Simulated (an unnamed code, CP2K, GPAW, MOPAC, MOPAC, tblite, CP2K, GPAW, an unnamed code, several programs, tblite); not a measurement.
# InGaP2 from cheap methods to r2SCAN

How much accuracy does each second buy? InGaP2 is computed with 10 methods, from the cheapest up to r2SCAN.

Method: no spin polarisation, static lattice; gaps from single points on the cell relaxed beforehand with r²SCAN, in MOPAC, tblite, CP2K, GPAW, the unnamed code (versions at each run).

## Step 1: The starting structure

The structure is trigonal, space group R3m (No. 160). The conventional cell has a = 4.015 Å, b = 4.015 Å, c = 19.755 Å, α = 90.00°, β = 90.00°, γ = 120.00°. In (site symmetry 3m) is surrounded by 4 P at 2.50 to 2.55 Å. Around Ga (site symmetry 3m) lie 4 P at 2.35 to 2.43 Å. Around P (site symmetry 3m) lie 1 Ga at 2.35 Å and 3 In at 2.50 Å. P (site symmetry 3m) is surrounded by 3 Ga at 2.43 Å and 1 In at 2.55 Å.

Structure file:

```
CELL_PARAMETERS angstrom
2.00742 1.15899 6.58486
-2.00742 1.15899 6.58486
0.00000 -2.31797 6.58486
ATOMIC_POSITIONS crystal
In 0.50058 0.50058 0.50058
Ga 0.00022 0.00022 0.00022
P 0.11932 0.11932 0.11932
P 0.62988 0.62988 0.62988
```

The structure type (database structure) is imposed and need not be the compound's stable one.

## Step 2: PM6 (semi-empirical, MOPAC 23.2.5)

The gap of PM6 and PM7 is a difference of Hartree-Fock-like orbital energies, with no screening; it often comes out too large, and it hangs on the parameters.

The input, run.mop:

```
PM6 1SCF GRADIENTS AUX(PRECISION=6) THREADS=1
crystal as a cluster of 3x3x1 conventional cells

In 2.007425 1 1.158987 1 -3.280960 1
Ga 2.007425 1 1.158987 1 -13.165361 1
P 2.007425 1 1.158987 1 -10.812557 1
P 2.007425 1 1.158987 1 -0.726788 1
In -0.000000 1 4.635949 1 -3.280960 1
Ga -0.000000 1 4.635949 1 -13.165361 1
P -0.000000 1 4.635949 1 -10.812557 1
P -0.000000 1 4.635949 1 -0.726788 1
In -0.000000 1 2.317974 1 -16.450675 1
Ga -0.000000 1 2.317974 1 -6.580503 1
P -0.000000 1 2.317974 1 -4.227699 1
P -0.000000 1 2.317974 1 -13.896503 1
In 0.000000 1 0.000000 1 -9.865818 1
Ga 0.000000 1 0.000000 1 -19.750218 1
P 0.000000 1 0.000000 1 -17.397414 1
P -6.022274 1 10.430885 1 -7.311645 1
In -2.007425 1 8.112911 1 -3.280960 1
Ga -2.007425 1 8.112911 1 -13.165361 1
P -2.007425 1 8.112911 1 -10.812557 1
P -2.007425 1 8.112911 1 -0.726788 1
In -2.007425 1 5.794936 1 -16.450675 1
Ga -2.007425 1 5.794936 1 -6.580503 1
P -2.007425 1 5.794936 1 -4.227699 1
P -2.007425 1 5.794936 1 -13.896503 1
In 10.037124 1 3.476962 1 -9.865818 1
Ga -2.007425 1 3.476962 1 -19.750218 1
P -2.007425 1 3.476962 1 -17.397414 1
P 10.037124 1 3.476962 1 -7.311645 1
In -4.014850 1 9.271898 1 -16.450675 1
Ga -4.014850 1 9.271898 1 -6.580503 1
P -4.014850 1 9.271898 1 -4.227699 1
P -4.014850 1 9.271898 1 -13.896503 1
In -4.014850 1 6.953923 1 -9.865818 1
Ga -4.014850 1 6.953923 1 -19.750218 1
P -4.014850 1 6.953923 1 -17.397414 1
P 8.029699 1 6.953923 1 -7.311645 1
In 6.022274 1 1.158987 1 -3.280960 1
Ga 6.022274 1 1.158987 1 -13.165361 1
P 6.022274 1 1.158987 1 -10.812557 1
P 6.022274 1 1.158987 1 -0.726788 1
In 4.014850 1 4.635949 1 -3.280960 1
Ga 4.014850 1 4.635949 1 -13.165361 1
P 4.014850 1 4.635949 1 -10.812557 1
P 4.014850 1 4.635949 1 -0.726788 1
In 4.014850 1 2.317974 1 -16.450675 1
Ga 4.014850 1 2.317974 1 -6.580503 1
P 4.014850 1 2.317974 1 -4.227699 1
P 4.014850 1 2.317974 1 -13.896503 1
In 4.014850 1 0.000000 1 -9.865818 1
Ga 4.014850 1 0.000000 1 -19.750218 1
P 4.014850 1 0.000000 1 -17.397414 1
P -2.007425 1 10.430885 1 -7.311645 1
In 2.007425 1 8.112911 1 -3.280960 1
Ga 2.007425 1 8.112911 1 -13.165361 1
P 2.007425 1 8.112911 1 -10.812557 1
P 2.007425 1 8.112911 1 -0.726788 1
In 2.007425 1 5.794936 1 -16.450675 1
Ga 2.007425 1 5.794936 1 -6.580503 1
P 2.007425 1 5.794936 1 -4.227699 1
P 2.007425 1 5.794936 1 -13.896503 1
In 2.007425 1 3.476962 1 -9.865818 1
Ga 2.007425 1 3.476962 1 -19.750218 1
P 2.007425 1 3.476962 1 -17.397414 1
P 2.007425 1 3.476962 1 -7.311645 1
In -0.000000 1 9.271898 1 -16.450675 1
Ga -0.000000 1 9.271898 1 -6.580503 1
P -0.000000 1 9.271898 1 -4.227699 1
P -0.000000 1 9.271898 1 -13.896503 1
In 0.000000 1 6.953923 1 -9.865818 1
Ga 0.000000 1 6.953923 1 -19.750218 1
P 0.000000 1 6.953923 1 -17.397414 1
P -0.000000 1 6.953923 1 -7.311645 1
In 10.037124 1 1.158987 1 -3.280960 1
Ga 10.037124 1 1.158987 1 -13.165361 1
P 10.037124 1 1.158987 1 -10.812557 1
P 10.037124 1 1.158987 1 -0.726788 1
In 8.029699 1 4.635949 1 -3.280960 1
Ga 8.029699 1 4.635949 1 -13.165361 1
P 8.029699 1 4.635949 1 -10.812557 1
P 8.029699 1 4.635949 1 -0.726788 1
In 8.029699 1 2.317974 1 -16.450675 1
Ga 8.029699 1 2.317974 1 -6.580503 1
P 8.029699 1 2.317974 1 -4.227699 1
P 8.029699 1 2.317974 1 -13.896503 1
In 8.029699 1 0.000000 1 -9.865818 1
Ga 8.029699 1 0.000000 1 -19.750218 1
P 8.029699 1 0.000000 1 -17.397414 1
P 2.007425 1 10.430885 1 -7.311645 1
In 6.022274 1 8.112911 1 -3.280960 1
Ga 6.022274 1 8.112911 1 -13.165361 1
P 6.022274 1 8.112911 1 -10.812557 1
P 6.022274 1 8.112911 1 -0.726788 1
In 6.022274 1 5.794936 1 -16.450675 1
Ga 6.022274 1 5.794936 1 -6.580503 1
P 6.022274 1 5.794936 1 -4.227699 1
P 6.022274 1 5.794936 1 -13.896503 1
In 6.022274 1 3.476962 1 -9.865818 1
Ga 6.022274 1 3.476962 1 -19.750218 1
P 6.022274 1 3.476962 1 -17.397414 1
P 6.022274 1 3.476962 1 -7.311645 1
In 4.014850 1 9.271898 1 -16.450675 1
Ga 4.014850 1 9.271898 1 -6.580503 1
P 4.014850 1 9.271898 1 -4.227699 1
P 4.014850 1 9.271898 1 -13.896503 1
In 4.014850 1 6.953923 1 -9.865818 1
Ga 4.014850 1 6.953923 1 -19.750218 1
P 4.014850 1 6.953923 1 -17.397414 1
P 4.014850 1 6.953923 1 -7.311645 1
Tv -6.022274 1 10.430885 1 0.000000 1
Tv 12.044549 1 0.000000 1 0.000000 1
Tv 0.000000 1 0.000000 1 -19.754573 1
```

Started as:

```
> mopac run.mop
```

The program printed (excerpt; [...] marks lines left out):

```text
[...]
          CARTESIAN COORDINATES
    NO.       ATOM           X           Y           Z
     1        In          2.0074      1.1590     -3.2810
     2        Ga          2.0074      1.1590    -13.1654
     3         P          2.0074      1.1590    -10.8126
     4         P          2.0074      1.1590     -0.7268
     5        In         -0.0000      4.6359     -3.2810
     6        Ga         -0.0000      4.6359    -13.1654
     7         P         -0.0000      4.6359    -10.8126
     8         P         -0.0000      4.6359     -0.7268
     9        In         -0.0000      2.3180    -16.4507
    10        Ga         -0.0000      2.3180     -6.5805
    11         P         -0.0000      2.3180     -4.2277
[...]
           Empirical Formula: In27 Ga27 P54  =   108 atoms
[...]
     SCF FIELD WAS ACHIEVED
[...]
                                                       MOPAC v23.2.5 Linux
          FINAL HEAT OF FORMATION =     -15367.76116 KCAL/MOL =  -64298.71271 KJ/MOL
          H.o.F. per unit cell    =       -569.17634 KCAL, for 27 unit cells, unit cell = In1 Ga1 P2
          GRADIENT NORM           =       4189.11227          =       403.09753 PER ATOM
          IONIZATION POTENTIAL    =          8.476009 EV
          HOMO LUMO ENERGIES (EV) =         -8.476 -2.366
          NO. OF FILLED LEVELS    =        216
          MOLECULAR WEIGHT        =       6655.5680         POINT GROUP:  C1
          VOLUME OF UNIT CELL     =       2481.872 CUBIC ANGSTROMS
          DENSITY                 =          4.453 GRAMS/CC
                              A   =         12.045 ANGSTROMS
                              B   =         12.045 ANGSTROMS
                              C   =         19.755 ANGSTROMS
[...]
 * JOB ENDED NORMALLY *
[...]
```

Wall time 24 s (1 thread of Arm Neoverse V1, shared host); peak memory 0.12 GiB.

Gap 6.11 eV. The 108 atoms of the cluster fold only a few k-points onto the zone centre, so gap and energy may not be converged in the cluster's size. The state is unphysical (a heat of formation of -142 kcal/mol an atom), so these numbers say nothing of the crystal.

## Step 3: PM7 (semi-empirical, MOPAC 23.2.5)

The input, run.mop:

```
PM7 1SCF GRADIENTS AUX(PRECISION=6) THREADS=1
crystal as a cluster of 3x3x1 conventional cells

In 2.007425 1 1.158987 1 -3.280960 1
Ga 2.007425 1 1.158987 1 -13.165361 1
P 2.007425 1 1.158987 1 -10.812557 1
P 2.007425 1 1.158987 1 -0.726788 1
In -0.000000 1 4.635949 1 -3.280960 1
Ga -0.000000 1 4.635949 1 -13.165361 1
P -0.000000 1 4.635949 1 -10.812557 1
P -0.000000 1 4.635949 1 -0.726788 1
In -0.000000 1 2.317974 1 -16.450675 1
Ga -0.000000 1 2.317974 1 -6.580503 1
P -0.000000 1 2.317974 1 -4.227699 1
P -0.000000 1 2.317974 1 -13.896503 1
In 0.000000 1 0.000000 1 -9.865818 1
Ga 0.000000 1 0.000000 1 -19.750218 1
P 0.000000 1 0.000000 1 -17.397414 1
P -6.022274 1 10.430885 1 -7.311645 1
In -2.007425 1 8.112911 1 -3.280960 1
Ga -2.007425 1 8.112911 1 -13.165361 1
P -2.007425 1 8.112911 1 -10.812557 1
P -2.007425 1 8.112911 1 -0.726788 1
In -2.007425 1 5.794936 1 -16.450675 1
Ga -2.007425 1 5.794936 1 -6.580503 1
P -2.007425 1 5.794936 1 -4.227699 1
P -2.007425 1 5.794936 1 -13.896503 1
In 10.037124 1 3.476962 1 -9.865818 1
Ga -2.007425 1 3.476962 1 -19.750218 1
P -2.007425 1 3.476962 1 -17.397414 1
P 10.037124 1 3.476962 1 -7.311645 1
In -4.014850 1 9.271898 1 -16.450675 1
Ga -4.014850 1 9.271898 1 -6.580503 1
P -4.014850 1 9.271898 1 -4.227699 1
P -4.014850 1 9.271898 1 -13.896503 1
In -4.014850 1 6.953923 1 -9.865818 1
Ga -4.014850 1 6.953923 1 -19.750218 1
P -4.014850 1 6.953923 1 -17.397414 1
P 8.029699 1 6.953923 1 -7.311645 1
In 6.022274 1 1.158987 1 -3.280960 1
Ga 6.022274 1 1.158987 1 -13.165361 1
P 6.022274 1 1.158987 1 -10.812557 1
P 6.022274 1 1.158987 1 -0.726788 1
In 4.014850 1 4.635949 1 -3.280960 1
Ga 4.014850 1 4.635949 1 -13.165361 1
P 4.014850 1 4.635949 1 -10.812557 1
P 4.014850 1 4.635949 1 -0.726788 1
In 4.014850 1 2.317974 1 -16.450675 1
Ga 4.014850 1 2.317974 1 -6.580503 1
P 4.014850 1 2.317974 1 -4.227699 1
P 4.014850 1 2.317974 1 -13.896503 1
In 4.014850 1 0.000000 1 -9.865818 1
Ga 4.014850 1 0.000000 1 -19.750218 1
P 4.014850 1 0.000000 1 -17.397414 1
P -2.007425 1 10.430885 1 -7.311645 1
In 2.007425 1 8.112911 1 -3.280960 1
Ga 2.007425 1 8.112911 1 -13.165361 1
P 2.007425 1 8.112911 1 -10.812557 1
P 2.007425 1 8.112911 1 -0.726788 1
In 2.007425 1 5.794936 1 -16.450675 1
Ga 2.007425 1 5.794936 1 -6.580503 1
P 2.007425 1 5.794936 1 -4.227699 1
P 2.007425 1 5.794936 1 -13.896503 1
In 2.007425 1 3.476962 1 -9.865818 1
Ga 2.007425 1 3.476962 1 -19.750218 1
P 2.007425 1 3.476962 1 -17.397414 1
P 2.007425 1 3.476962 1 -7.311645 1
In -0.000000 1 9.271898 1 -16.450675 1
Ga -0.000000 1 9.271898 1 -6.580503 1
P -0.000000 1 9.271898 1 -4.227699 1
P -0.000000 1 9.271898 1 -13.896503 1
In 0.000000 1 6.953923 1 -9.865818 1
Ga 0.000000 1 6.953923 1 -19.750218 1
P 0.000000 1 6.953923 1 -17.397414 1
P -0.000000 1 6.953923 1 -7.311645 1
In 10.037124 1 1.158987 1 -3.280960 1
Ga 10.037124 1 1.158987 1 -13.165361 1
P 10.037124 1 1.158987 1 -10.812557 1
P 10.037124 1 1.158987 1 -0.726788 1
In 8.029699 1 4.635949 1 -3.280960 1
Ga 8.029699 1 4.635949 1 -13.165361 1
P 8.029699 1 4.635949 1 -10.812557 1
P 8.029699 1 4.635949 1 -0.726788 1
In 8.029699 1 2.317974 1 -16.450675 1
Ga 8.029699 1 2.317974 1 -6.580503 1
P 8.029699 1 2.317974 1 -4.227699 1
P 8.029699 1 2.317974 1 -13.896503 1
In 8.029699 1 0.000000 1 -9.865818 1
Ga 8.029699 1 0.000000 1 -19.750218 1
P 8.029699 1 0.000000 1 -17.397414 1
P 2.007425 1 10.430885 1 -7.311645 1
In 6.022274 1 8.112911 1 -3.280960 1
Ga 6.022274 1 8.112911 1 -13.165361 1
P 6.022274 1 8.112911 1 -10.812557 1
P 6.022274 1 8.112911 1 -0.726788 1
In 6.022274 1 5.794936 1 -16.450675 1
Ga 6.022274 1 5.794936 1 -6.580503 1
P 6.022274 1 5.794936 1 -4.227699 1
P 6.022274 1 5.794936 1 -13.896503 1
In 6.022274 1 3.476962 1 -9.865818 1
Ga 6.022274 1 3.476962 1 -19.750218 1
P 6.022274 1 3.476962 1 -17.397414 1
P 6.022274 1 3.476962 1 -7.311645 1
In 4.014850 1 9.271898 1 -16.450675 1
Ga 4.014850 1 9.271898 1 -6.580503 1
P 4.014850 1 9.271898 1 -4.227699 1
P 4.014850 1 9.271898 1 -13.896503 1
In 4.014850 1 6.953923 1 -9.865818 1
Ga 4.014850 1 6.953923 1 -19.750218 1
P 4.014850 1 6.953923 1 -17.397414 1
P 4.014850 1 6.953923 1 -7.311645 1
Tv -6.022274 1 10.430885 1 0.000000 1
Tv 12.044549 1 0.000000 1 0.000000 1
Tv 0.000000 1 0.000000 1 -19.754573 1
```

Started as:

```
> mopac run.mop
```

The program printed (excerpt; [...] marks lines left out):

```text
[...]
           Empirical Formula: In27 Ga27 P54  =   108 atoms
[...]
     SCF FIELD WAS ACHIEVED
[...]
                                                       MOPAC v23.2.5 Linux
          FINAL HEAT OF FORMATION =       3593.09064 KCAL/MOL =   15033.49122 KJ/MOL
          H.o.F. per unit cell    =        133.07743 KCAL, for 27 unit cells, unit cell = In1 Ga1 P2
          GRADIENT NORM           =       4086.73127          =       393.24592 PER ATOM
          IONIZATION POTENTIAL    =         11.638183 EV
          HOMO LUMO ENERGIES (EV) =        -11.638 -5.205
          NO. OF FILLED LEVELS    =        216
          MOLECULAR WEIGHT        =       6655.5680         POINT GROUP:  C1
          VOLUME OF UNIT CELL     =       2481.872 CUBIC ANGSTROMS
          DENSITY                 =          4.453 GRAMS/CC
                              A   =         12.045 ANGSTROMS
                              B   =         12.045 ANGSTROMS
                              C   =         19.755 ANGSTROMS
[...]
 * JOB ENDED NORMALLY *
[...]
```

It took 15 s on 1 thread of Arm Neoverse V1, shared host; peak memory 0.12 GiB.

Gap 6.43 eV. The 108 atoms of the cluster fold only a few k-points onto the zone centre, so gap and energy may not be converged in the cluster's size. The energy is far off (a heat of formation of +33 kcal/mol an atom): the parameters don't suit this compound.

Further single points at scaled volumes (the reference cell, shape and fractional coordinates held; logs not shown):

```csv
volume (Å³/atom),"energy (meV/atom, from the lowest)"
20.22,2775.2
21.60,1774.0
22.98,1008.7
24.36,431.3
25.74,0.0
```

The lowest point lies at the end of the range, so no fit is made.

[end of part 1 of 3]
